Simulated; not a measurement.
# Ti2AlC: debugging inputs

This session on Ti2AlC sets out to alter the input in ways that users do by mistake, and trace each outcome to its cause.

Program: an electronic-structure code. Level of theory: DFT PBE, scalar-relativistic, plane waves, PAW for the base; runs at other levels say so in their headings and inputs. These are calculated values, not measurements.

2 further runs of the same task are left out: 1 that didn't finish, 1 set aside as unsound or not needed.

### Step 1. The system as given

It takes space group P6_3/mmc (No. 194, hexagonal). The conventional cell has a = 3.057 Å, b = 3.057 Å, c = 13.686 Å, α = 90.00°, β = 90.00°, γ = 120.00°. Ti (site symmetry 3m) is surrounded by 3 C at 2.11 Å. Al (site symmetry -6m2) is surrounded by 6 Ti at 2.88 Å and 6 Al at 3.06 Å. C (site symmetry -3m) has 6 Ti at 2.11 Å as nearest neighbours.

Coordinates:

```cif
data_structure
_symmetry_space_group_name_H-M 'P6_3/mmc'
_symmetry_Int_Tables_number 194
_cell_length_a 3.0574
_cell_length_b 3.0574
_cell_length_c 13.6860
_cell_angle_alpha 90.000
_cell_angle_beta 90.000
_cell_angle_gamma 120.000
_cell_volume 110.80
loop_
_atom_site_label
_atom_site_type_symbol
_atom_site_symmetry_multiplicity
_atom_site_Wyckoff_symbol
_atom_site_fract_x
_atom_site_fract_y
_atom_site_fract_z
_atom_site_occupancy
Ti1 Ti 4 f 0.33333 0.66667 0.08401 1
Al1 Al 2 d 0.33333 0.66667 0.75000 1
C1 C 2 a 0.00000 0.00000 0.00000 1
```

Source of the structure: the Materials Project (structure only). It is taken as it stands there.

### Step 2. The base run, which the others are set against

File input.yaml:

```yaml
crystal:
  lattice:
    - [3.0574483753, 0.0, 0.0]
    - [-1.5287241876, 2.6478279638, 0.0]
    - [0.0, 0.0, 13.68598019]
  atoms:
    - { symbol: Ti, position: [0.33333333, 0.66666667, 0.08401311] }
    - { symbol: Ti, position: [0.66666667, 0.33333333, 0.58401311] }
    - { symbol: Ti, position: [0.66666667, 0.33333333, 0.91598689] }
    - { symbol: Ti, position: [0.33333333, 0.66666667, 0.41598689] }
    - { symbol: Al, position: [0.33333333, 0.66666667, 0.75] }
    - { symbol: Al, position: [0.66666667, 0.33333333, 0.25] }
    - { symbol: C, position: [0.0, 0.0, 0.0] }
    - { symbol: C, position: [0.0, 0.0, 0.5] }
basis:
  ecutwfc: 420
kpoints:
  mp_grid: { grid: [12, 12, 4] }
hamiltonian:
  xc: pbe
scf:
  occupations: { method: gaussian, width: 0.1 }
output:
  forces: true
  stress: true
  eigenvalues: true
  populations: true
```

Its results, from an earlier run: -1447.6589 eV/atom at zero smearing, pressure 1.09 GPa, largest force 0.136 eV/Å, no gap on the mesh, in 6 SCF cycles and 7.8 s.

The trials below also drop the population analysis, and some take a cap on SCF cycles, a coarser mesh or a wider smearing so that they end quickly.

### Step 3. Trial 1

File input.yaml:

```yaml
crystal:
  lattice:
    - [3.0574483753, 0.0, 0.0]
    - [-1.5287241876, 2.6478279638, 0.0]
    - [0.0, 0.0, 13.68598019]
  atoms:
    - { symbol: Ti, position: [0.3333333333, 0.6666666667, 0.08401311] }
    - { symbol: Ti, position: [0.6666666667, 0.3333333333, 0.58401311] }
    - { symbol: Ti, position: [0.6666666667, 0.3333333333, 0.91598689] }
    - { symbol: Ti, position: [0.3333333333, 0.6666666667, 0.41598689] }
    - { symbol: Al, position: [0.3333333333, 0.6666666667, 0.75] }
    - { symbol: Al, position: [0.6666666667, 0.3333333333, 0.25] }
    - { symbol: C, position: [0.0, 0.0, 0.0] }
    - { symbol: C, position: [0.0, 0.0, 0.5] }
basis:
  ecutwfc: 420
kpoints:
  mp_grid: { grid: [12, 12, 4] }
hamiltonian:
  xc: pbe
scf:
  occupations: { method: fixed }
output:
  forces: true
  stress: true
  eigenvalues: true
```

Command:

```console
> dft run input.yaml --threads 2 --pin off --max-ram 5120MiB --backend cpu --events-out ev --progress --plain --runs-dir out
```

Output, shortened:

```text
Warning: RAYON_NUM_THREADS=2 ignored (pool sized by the plan → 2); use --threads N
[...]
Pseudopotentials: kind: paw
Pseudopotential: Ti, paw, valence charge 12, recommended cutoff 420 eV (normal), Ti.paw
Pseudopotential: Al, paw, valence charge 3, recommended cutoff 420 eV (normal), Al.paw
Pseudopotential: C, paw, valence charge 4, recommended cutoff 420 eV (normal), C.paw
Functional definition: PBE
[...]
Crystal: 8 atoms, lattice volume = 110.796 Å³
Basis set: ecut = 420 eV, 2157 PW (Γ), exchange–correlation on 48×48×192 points (8 copies of the dense FFT grid, shifted against one another)
Bands: 39, of which v1, the nominal top of the filled ones, is band 31 counted from 1 (30 counted from 0)
Symmetry: 24 space group operations
Space group: P63/mmc (ITA 194), of the structure as read, at distance tolerance 4.8e-5 Å
k-points: 57 of 576
[...]
SCF iter   1: F=—  HF=-11580.197266 eV  |F-HF|=—  |Δ(HF+E_count)|=         —  Δρ=9.22e-3  dr2=2.53e-1  ethr=1.77e-3  ⟨swp⟩=4.5  Hψ=7938  notcnv=0  defer=250
[...]
SCF iter   7: F=-11580.160376 eV  HF=-11580.160376 eV  |F-HF|=5.59e-8  |Δ(HF+E_count)|=   5.31e-7  Δρ=9.13e-6  dr2=8.80e-8  ethr=1.61e-10  ⟨swp⟩=10.3  Hψ=11625  notcnv=0
WARN: a fill by count may have filled part of one level: at k-index 11 the highest filled band, 11.925975 eV, and the lowest empty band, 11.925975 eV, stand 0.000e0 eV apart, within the solve's uncertainty, 3.162e-4 eV. If they are one level, whatever splits it, however little, can move [...]
SCF converged after 7 iterations
Free energy (F): -11580.160376 eV
[...]
E sigma→0 (E₀):  -11580.160376 eV
Fermi energy:    12.654190 eV
[...]
--- Forces (eV/Å), atoms counted from 1 ---
  atom   1  Ti    -0.00000000     0.00000000     0.27785976
  atom   2  Ti     0.00000000    -0.00000000     0.27785976
  atom   3  Ti     0.00000000    -0.00000000    -0.27785976
  atom   4  Ti    -0.00000000     0.00000000    -0.27785976
  atom   5  Al    -0.00000000     0.00000000     0.00000000
  atom   6  Al     0.00000000    -0.00000000     0.00000000
  atom   7  C     -0.00000000     0.00000000     0.00000000
  atom   8  C      0.00000000    -0.00000000     0.00000000
[...]
--- Stress (GPa, compression-positive) ---
        1.041164      -0.000000       0.000000
        0.000000       1.041164       0.000000
        0.000000       0.000000       5.646226
  P = ⅓ Tr σ = 2.5762 GPa (25.762 kbar)
--- Band table (eV; the first three rows and the last of 57) ---
[...]
```

It took 9.1 s on 2 threads of Intel Xeon at 2.70GHz, shared host; peak memory 0.53 GiB.

Cause: The run ends without an error, yet its numbers are not those of the crystal and state that were meant. The fault is fixed occupations on a metal. Bands cross the Fermi level, so no fixed count of filled bands holds at every k-point. It gives an energy at zero smearing 139 meV per atom above the sound run's, a pressure of 2.6 GPa against 1.1 and a largest force of 0.28 eV/Å against 0.14. Remedy: a smearing.

### Step 4. Trial 2: the input is changed

File input.yaml:

```yaml
crystal:
  lattice:
    - [1.6179313589, 0.0, 0.0]
    - [-0.8089656794, 1.4011696584, 0.0]
    - [0.0, 0.0, 7.242305939]
  atoms:
    - { symbol: Ti, position: [0.3333333333, 0.6666666667, 0.08401311] }
    - { symbol: Ti, position: [0.6666666667, 0.3333333333, 0.58401311] }
    - { symbol: Ti, position: [0.6666666667, 0.3333333333, 0.91598689] }
    - { symbol: Ti, position: [0.3333333333, 0.6666666667, 0.41598689] }
    - { symbol: Al, position: [0.3333333333, 0.6666666667, 0.75] }
    - { symbol: Al, position: [0.6666666667, 0.3333333333, 0.25] }
    - { symbol: C, position: [0.0, 0.0, 0.0] }
    - { symbol: C, position: [0.0, 0.0, 0.5] }
basis:
  ecutwfc: 420
kpoints:
  mp_grid: { grid: [12, 12, 4] }
hamiltonian:
  xc: pbe
scf:
  occupations: { method: gaussian, width: 0.1 }
  max_iter: 64
output:
  forces: true
  stress: true
  eigenvalues: true
```

Command:

```console
> dft run input.yaml --threads 2 --pin off --max-ram 5120MiB --backend cpu --events-out ev --progress --plain --runs-dir out
```

Output:

```text
Warning: RAYON_NUM_THREADS=2 ignored (pool sized by the plan → 2); use --threads N
Engine: dft, x86_64-unknown-linux-gnu
Pseudopotentials: kind: paw
Pseudopotential: Ti, paw, valence charge 12, recommended cutoff 420 eV (normal), Ti.paw
Pseudopotential: Al, paw, valence charge 3, recommended cutoff 420 eV (normal), Al.paw
Pseudopotential: C, paw, valence charge 4, recommended cutoff 420 eV (normal), C.paw
Functional definition: PBE
  parameter kappa = 0.804
  parameter beta = 0.06672455060314922
  exchange = pbe_x(kappa = kappa, mu = beta*pi^2/3)
  correlation = pbe_c(beta = beta)
Crystal: 8 atoms, lattice volume = 16.418 Å³
Basis set: ecut = 420 eV, 331 PW (Γ), exchange–correlation on 24×24×100 points (8 copies of the dense FFT grid, shifted against one another)
Bands: 39, of which v1, the nominal top of the filled ones, is band 31 counted from 1 (30 counted from 0)
Symmetry: 24 space group operations
Space group: P63/mmc (ITA 194), of the structure as read, at distance tolerance 2.5e-5 Å
k-points: 57 of 576
Non-local potential: Ti, projectors of the file, l = 0: 3, l = 1: 2, l = 2: 3, l = 3: 1
Non-local potential: Al, projectors of the file, l = 0: 2, l = 1: 2, l = 2: 1
Non-local potential: C, projectors of the file, l = 0: 2, l = 1: 2, l = 2: 1
PAW form: soft (Blöchl's): semilocal exchange-correlation on the pseudo side does not see the compensation charge
PAW one-centre angular grid: Ti, 590 points (default); XC on 64 Gauss nodes
PAW one-centre angular grid: Al, 110 points (default); XC on 64 Gauss nodes
PAW one-centre angular grid: C, 110 points (default); XC on 64 Gauss nodes
Initial density: superposition of atomic densities (neutral atoms: chi_scale 0, normalization atom), corrected by the library's trained network
Initial wavefunctions: pseudopotential atomic-orbital guess
Functional: x = pbe(κ = 0.804, μ = 0.2195149727645171), c = pbe(β = 0.06672455060314922)
SCF iter   1: F=—  HF=-11717.597750 eV  |F-HF|=—  |Δ(HF+E_count)|=         —  Δρ=3.17e0  dr2=2.54e3  ethr=1.77e-3  ⟨swp⟩=38.6  Hψ=37756  notcnv=0  defer=74
preconditioner: auto → LDOS  [metal: Δε(μ)=0.067 eV  Ē_g=38.523 eV  σ=0.100 eV  W_gap=0.35  n_scr=6 (ndim 8)  ℏωp=72.2 eV  f_vac=0.208  D(μ)=2.07/eV (n_scr^D=28)  β→1.0]
SCF iter   2: F=—  HF=-11129.625371 eV  |F-HF|=—  |Δ(HF+E_count)|=    5.88e2  Δρ=1.29e0  dr2=1.57e2  ethr=1.77e-3  ⟨swp⟩=15.9  Hψ=18637  notcnv=0  defer=161
SCF iter   3: F=—  HF=-11087.924013 eV  |F-HF|=—  |Δ(HF+E_count)|=    4.17e1  Δρ=4.32e-1  dr2=3.13e1  ethr=1.77e-3  ⟨swp⟩=15.1  Hψ=15943  notcnv=0  defer=163
SCF iter   4: F=—  HF=-11078.353075 eV  |F-HF|=—  |Δ(HF+E_count)|=    9.57e0  Δρ=1.60e-1  dr2=3.27e0  ethr=1.77e-3  ⟨swp⟩=12.1  Hψ=12534  notcnv=0  defer=134
SCF iter   5: F=—  HF=-11077.227297 eV  |F-HF|=—  |Δ(HF+E_count)|=    1.13e0  Δρ=3.86e-2  dr2=1.89e-1  ethr=1.77e-3  ⟨swp⟩=6.8  Hψ=6850  notcnv=0  defer=113
SCF iter   6: F=—  HF=-11077.172469 eV  |F-HF|=—  |Δ(HF+E_count)|=   5.48e-2  Δρ=4.14e-3  dr2=2.35e-3  ethr=3.04e-4  ⟨swp⟩=5.3  Hψ=6226  notcnv=0  defer=109
SCF iter   7: F=—  HF=-11077.173589 eV  |F-HF|=—  |Δ(HF+E_count)|=   1.12e-3  Δρ=5.61e-4  dr2=3.04e-5  ethr=3.78e-6  ⟨swp⟩=6.3  Hψ=6725  notcnv=0  defer=108
SCF iter   8: F=—  HF=-11077.173702 eV  |F-HF|=—  |Δ(HF+E_count)|=   1.13e-4  Δρ=1.00e-4  dr2=9.17e-7  ethr=4.90e-8  ⟨swp⟩=6.8  Hψ=7676  notcnv=0  defer=107
SCF iter   9: F=-11077.173702 eV  HF=-11077.173702 eV  |F-HF|=2.58e-9  |Δ(HF+E_count)|=   4.24e-7  Δρ=2.56e-5  dr2=2.10e-8  ethr=1.61e-10  ⟨swp⟩=46.6  Hψ=38692  notcnv=0
Error: refused after 9 iterations: one_centre_occupation = 2.04e0 (threshold 2.00e0); read on the Al atom at site 5 (counted from 0), in its partial waves of l = 2. The loop had accepted its state. The figure is how many electrons the atom's PAW partial-wave expansion lays in one spin orbital inside its sphere. Of a state that the partial waves describe, at an atom whose sphere does not reach far into another's, it is at most what a level can hold: about one, and more with the corrected tetrahedra; the threshold leaves room over one. Most likely the run has filled a ghost state, a level that the dataset's projectors bind and the atom lacks (a dataset that is sound under one functional can have one under another), or spheres, of atoms or of an atom and its images, overlap so deeply that the expansion counts electrons twice. The SCF's residuals do not see that, and the energy, the forces and the levels can be wrong by many eV: no result is given. To try: another dataset for the element (`hamiltonian.pseudopotentials`: `source: dft` if the run read another table, another `kind`, or another file under `paw`); where atoms stand so close that spheres overlap deeply, one of a smaller sphere or a norm-conserving one, and a check of the cell and the positions; where they do not, in a run that starts from atoms and not from what this one saved, a damped mixing, which may end on a state that leaves the ghost empty: `scf.mixing.preconditioner: none` with `scf.mixing.beta` at its default or smaller; at another step of the mixing, smaller or larger, or under a restart policy an SCF can converge to a state of higher free energy: the input reference at `scf.mixing.restart` says how to compare two converged runs, both of this deck on this dataset (the refused run is not one); this check reads filled levels alone, so hold a damped run's empty levels and gap against another dataset's. If no spheres overlap deeply and the dataset is of this program's library, report it, with the deck
```

Run time: 5.1 s. Hardware: 2 threads of Intel Xeon at 2.70GHz, shared host; peak memory 0.35 GiB.

Cause: The fault is lattice vectors converted from bohr twice. Every length is 0.529 of its true value, so the cell is crushed to 15 % of its volume. Remedy: the vectors in angstrom.

(Part 1 of 2 ends here.)
